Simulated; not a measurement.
# Na2Ru: a trial structure relaxed, part 2 of 2

The task: take a trial cell of Na2Ru to zero force and stress.

DFT PBE, scalar-relativistic, plane waves, PAW. Earlier steps stand in the parts before.

### Step 5. Changing settings: ecutwfc 250 eV, mp_grid.grid [8, 8, 8], preconditioner kerker_dos

Contents of input.yaml:

```yaml
crystal:
  lattice:
    - [0.0, 3.545397269, 3.545397269]
    - [3.545397269, 0.0, 3.545397269]
    - [3.545397269, 3.545397269, 0.0]
  atoms:
    - { symbol: Na, position: [0.75, 0.75, 0.75] }
    - { symbol: Na, position: [0.25, 0.25, 0.25] }
    - { symbol: Ru, position: [0.0, 0.0, 0.0], spin: 2.08 }
basis:
  ecutwfc: "250 eV"
kpoints:
  mp_grid: { grid: [8, 8, 8] }
hamiltonian:
  xc: pbe
scf:
  occupations: { method: gaussian, width: 0.1 }
  mixing: { preconditioner: kerker_dos }
output:
  forces: true
  eigenvalues: true
  stress: true
magnetization:
  spin_polarized: true
```

The run is started by

```console
$ dft run input.yaml --threads 1 --pin off --max-ram 2560MiB --backend cpu --events-out ev --progress --plain --runs-dir out
```

Output (excerpt; [...] marks lines left out):

```text
Warning: basis.ecutwfc = 250 eV is below the records' recommended 420 eV, and the density's cutoff is lower with it unless basis.ecutrho_ratio is high enough to keep the records' density cutoff: compare with a run at a higher cutoff
Warning: RAYON_NUM_THREADS=1 ignored (pool sized by the plan → 1); use --threads N
[...]
Pseudopotentials: kind: paw
Pseudopotential: Na, paw, valence charge 9, recommended cutoff 420 eV (normal), Na.paw
Pseudopotential: Ru, paw, valence charge 16, recommended cutoff 420 eV (normal), Ru.paw
Functional definition: PBE
[...]
Crystal: 3 atoms, lattice volume = 89.130 Å³
Basis set: ecut = 250 eV, 821 PW (Γ), exchange–correlation on 54×54×54 points (8 copies of the dense FFT grid, shifted against one another)
Bands: 23, of which v1, the nominal top of the filled ones, is band 17 counted from 1 (16 counted from 0)
Symmetry: 48 space group operations
Space group: Fm-3m (ITA 225), of the structure as read, at distance tolerance 4.5e-5 Å
[...]
SCF converged after 14 iterations
Magnetization: 2.0818 μB (18.0409 up, 15.9591 down)
Absolute magnetization: 2.3721 μB (∫|ρ↑−ρ↓|, with the PAW one-centre terms)
Spin contamination: 0.0922 ħ² per cell (⟨S²⟩ above its minimum at these occupations)
Per-site moments (μB) at R_I (Å): [(-0.024627271956789574, 1.266541691853063), (-0.02462727195678972, 1.2665416918530632), (1.9911131854405422, 1.266541691853063)]
Free energy (F): -8845.247824 eV
[...]
E sigma→0 (E₀):  -8845.240989 eV
Entropy (-TS):   -0.013670 eV (-4.557 meV/atom)
Fermi energy:    4.075641 eV
[...]
--- Forces (eV/Å), atoms counted from 1 ---
  atom   1  Na     0.00000000    -0.00000000     0.00000000
  atom   2  Na     0.00000000    -0.00000000     0.00000000
  atom   3  Ru    -0.00000000     0.00000000    -0.00000000
[...]
--- Stress (GPa, compression-positive) ---
       -0.162126       0.000000       0.000000
       -0.000000      -0.162126      -0.000000
        0.000000      -0.000000      -0.162126
  P = ⅓ Tr σ = -0.1621 GPa (-1.621 kbar)
--- Band table (eV; the first three rows and the last of 58) ---
[... band rows left out ...]
[...]
```

Run time: 2.6 s. Hardware: 1 thread of Intel Xeon 6975P-C (Granite Rapids), shared host; peak memory 0.35 GiB.

```csv
run,ending,energy change,pressure (GPa),gap (eV),abs. moment (μB),force (eV/Å),cycles,time
step 4,converged,0,0.0,0.00,2.37,0.00,-,52 s
variant,converged,+749.7 meV/atom,-0.2,0.00,2.37,0.00,14,2.6 s
```

Changing the cutoff, k-point mesh and mixing moves the energy by +749.7 meV/atom. Mixing only sets the path, so the shift comes from the other change. More than one kind of setting changed, and this run alone doesn't tell their shares apart. The log warns that the cutoff is under what these potentials recommend, so the shift holds truncation error. The variant is not converged in its settings.

### Step 6. Relaxation repeated from the relaxed cell

Contents of input.yaml:

```yaml
crystal:
  lattice:
    - [0.0, 3.545397269, 3.545397269]
    - [3.545397269, 0.0, 3.545397269]
    - [3.545397269, 3.545397269, 0.0]
  atoms:
    - { symbol: Na, position: [0.75, 0.75, 0.75] }
    - { symbol: Na, position: [0.25, 0.25, 0.25] }
    - { symbol: Ru, position: [0.0, 0.0, 0.0], spin: 2.19 }
basis:
  ecutwfc: 420
kpoints:
  mp_grid: { grid: [12, 12, 12] }
hamiltonian:
  xc: pbe
scf:
  occupations: { method: gaussian, width: 0.1 }
output:
  forces: true
  stress: true
  eigenvalues: true
  populations: true
  write_density: true
  write_potential: true
  elf: true
  volumetric_format: npy
magnetization:
  spin_polarized: true
relax:
  adjacent_minimum: "off"
  f_tol: 0.01
  max_steps: 80
  cell: { stress_tol: 0.05 }
```

The run is started by

```console
$ dft run input.yaml --threads 1 --pin off --max-ram 2560MiB --backend cpu --events-out ev --progress --plain --runs-dir out
```

Output (excerpt; [...] marks lines left out):

```text
Warning: RAYON_NUM_THREADS=1 ignored (pool sized by the plan → 1); use --threads N
[...]
[... 4 set-up lines as earlier in the session ...]
[...]
Crystal: 3 atoms, lattice volume = 89.130 Å³
Basis set: ecut = 420 eV, 1807 PW (Γ), exchange–correlation on 72×72×72 points (8 copies of the dense FFT grid, shifted against one another)
Bands: 23, of which v1, the nominal top of the filled ones, is band 17 counted from 1 (16 counted from 0)
[... 2 set-up lines as earlier in the session ...]
Magnetic group: BNS 225.116 (UNI 1618), of the structure as read, at distance tolerance 4.5e-5 Å
k-points: 72 of 1728
[...]
Starting moments: Σ|m| = 2.19 μB on 1 of 3 sites
[...]
        0.014657       0.000000      -0.000000
       -0.000000       0.014657       0.000000
       -0.000000       0.000000       0.014657
  P = ⅓ Tr σ = 0.0147 GPa (0.147 kbar)
--- Band table (eV; the first three rows and the last of 144) ---
[... band rows left out ...]
[...]
--- Relaxed structure (1 steps of the walk, 1 accepted, 1 SCFs on fresh bases) ---
  F+E_penalty+E_count = -8847.49677990 eV   max|allowed force component| = 3.084e-18 eV/Å   (the final SCF, on the basis selected at the relaxed cell)
  cell:  # Å, volume = 89.1302 Å³
    - [0.0, 3.545397269, 3.545397269]
    - [3.545397269, 0.0, 3.545397269]
    - [3.545397269, 3.545397269, 0.0]
  atoms:
    - { symbol: Na, position: [0.7499999999999999, 0.7499999999999999, 0.7499999999999999] }
    - { symbol: Na, position: [0.24999999999999997, 0.24999999999999997, 0.24999999999999997] }
    - { symbol: Ru, position: [0.0, 0.0, 0.0] }
--- Löwdin populations: 3 sites ---
  site symbol       q [e]    m [muB]
     0     Na      8.6319    -0.0949
     1     Na      8.6319    -0.0949
     2     Ru     16.6140     2.3194
  spilling = 0.003595 (of n_electrons = 34.000000)
```

Run time: 19 s. Hardware: 1 thread of Intel Xeon 6975P-C (Granite Rapids), shared host; peak memory 0.56 GiB.

Step by step:

```csv
step,E - E(step 1) (eV/cell),largest force component (eV/Å),pressure (GPa),volume (Å³)
1,0.0000,0.0000,0.01,89.13
2,0.0000,0.0000,0.01,89.13
```

Step 1 is the start. Step 2 repeats the geometry before it on a plane-wave basis chosen anew for that cell, so its energy need not be comparable with the rows above.

Lengths and angles in the start's conventional setting:

|  | before | after | change |
| --- | --- | --- | --- |
| a (Å) | 7.091 | 7.091 | 0.0 % |
| b (Å) | 7.091 | 7.091 | 0.0 % |
| c (Å) | 7.091 | 7.091 | 0.0 % |
| volume (Å³/atom) | 29.71 | 29.71 | 0.0 % |
| shortest distance (Å) | 3.070 | 3.070 | 0.0 % |
| space group (0.01 Å) | Fm-3m | Fm-3m | same |

Forces and stress were held to the start's 48 operations: a distortion of lower symmetry was not tested.

By site:

```csv
atom,moment in the atom's sphere (μB),Löwdin electrons
Na1,-0.02,8.63
Na2,-0.02,8.63
Ru3,1.99,16.61
```

Axes a, b and c in the maps are those of this run's conventional cell (a, b, c = 7.091, 7.091, 7.091 Å).

Density in a lattice plane of the grid's cell (edges 7.09 and 7.09 Å, at 0.250 of the third edge), which holds Na.

Ten even steps from ' ' (0.04 e/Å³) to '@' (19.05 e/Å³):
```
                                                
                                                
                                                
          --++--                  --++--        
        ..**@@**..              ..**@@**..      
          --++--                  --++--        
                                                
                                                
                                                
                                                
                                                
                                                
                                                
          --++--                  --++--        
        ..**@@**..              ..**@@**..      
          --++--                  --++--        
                                                
                                                
                                                
                                                
```
Columns run along the first of these edges and rows up along the second, over one cell in 24 and 20 even steps from the bottom left corner. Atoms in the plane (fractional): Na at (0.25, 0.75), Na at (0.75, 0.25), Na at (0.25, 0.25), Na at (0.75, 0.75).

ELF in the same plane.

Ten even steps from '0' (0.03) to '9' (0.62):
```
233321012333233321012333
332100000123332100000123
430015751003430015751003
310189798101310189798101
310396269301310396269301
310189798101310189798101
430015751003430015751003
332100000123332100000123
233321012333233321012333
223443334432223443334432
233321012333233321012333
332100000123332100000123
430015751003430015751003
310189798101310189798101
310396269301310396269301
310189798101310189798101
430015751003430015751003
332100000123332100000123
233321012333233321012333
223443334432223443334432
```
Columns run along the first of these edges and rows up along the second, over one cell in 24 and 20 even steps from the bottom left corner. Atoms in the plane (fractional): Na at (0.25, 0.75), Na at (0.75, 0.25), Na at (0.25, 0.25), Na at (0.75, 0.75).

Both are smooth fields of the valence electrons: close to the nuclei they are not physical.

Spin density (up less down) in a lattice plane of the grid's cell (edges 7.09 and 7.09 Å, at 0.250 of the third edge), which holds Na.

Ten even steps from '0' (-0.01 e/Å³) to '9' (0.02 e/Å³):
```
875321112357875321112357
543221112234543221112234
222222222222222222222222
111222122211111222122211
111221012211111221012211
111222122211111222122211
222222222222222222222222
543221112234543221112234
875321112357875321112357
986321112368986321112368
875321112357875321112357
543221112234543221112234
222222222222222222222222
111222122211111222122211
111221012211111221012211
111222122211111222122211
222222222222222222222222
543221112234543221112234
875321112357875321112357
986321112368986321112368
```
Columns run along the first of these edges and rows up along the second, over one cell in 24 and 20 even steps from the bottom left corner. Atoms in the plane (fractional): Na at (0.25, 0.75), Na at (0.75, 0.25), Na at (0.25, 0.25), Na at (0.75, 0.75).

### Step 7. What came out

The summary covers parts 1 to 2. Changes of volume or cell count from the first structure of part 1.

| quantity | value |
| --- | --- |
| symmetry at the end (tolerance 0.05 Å) | space group Fm-3m (No. 225) |
| conventional cell | a = 7.091 Å, b = 7.091 Å, c = 7.091 Å, α = 90.00°, β = 90.00°, γ = 90.00° |
| volume | 29.71 Å³/atom |
| energy over the elements | +1.34 eV/atom |
| gap on the mesh | none (metal) |
| total moment | 2.08 μB/cell |

In words: The space group Fm-3m (No. 225) is kept, and the volume per atom grows by 23.1 % from the first guess. The formation energy is positive, so the separate elements lie lower. No finished test with a distortion of lower symmetry is shown, so the end may be a saddle point. Other magnetic orders were not searched.
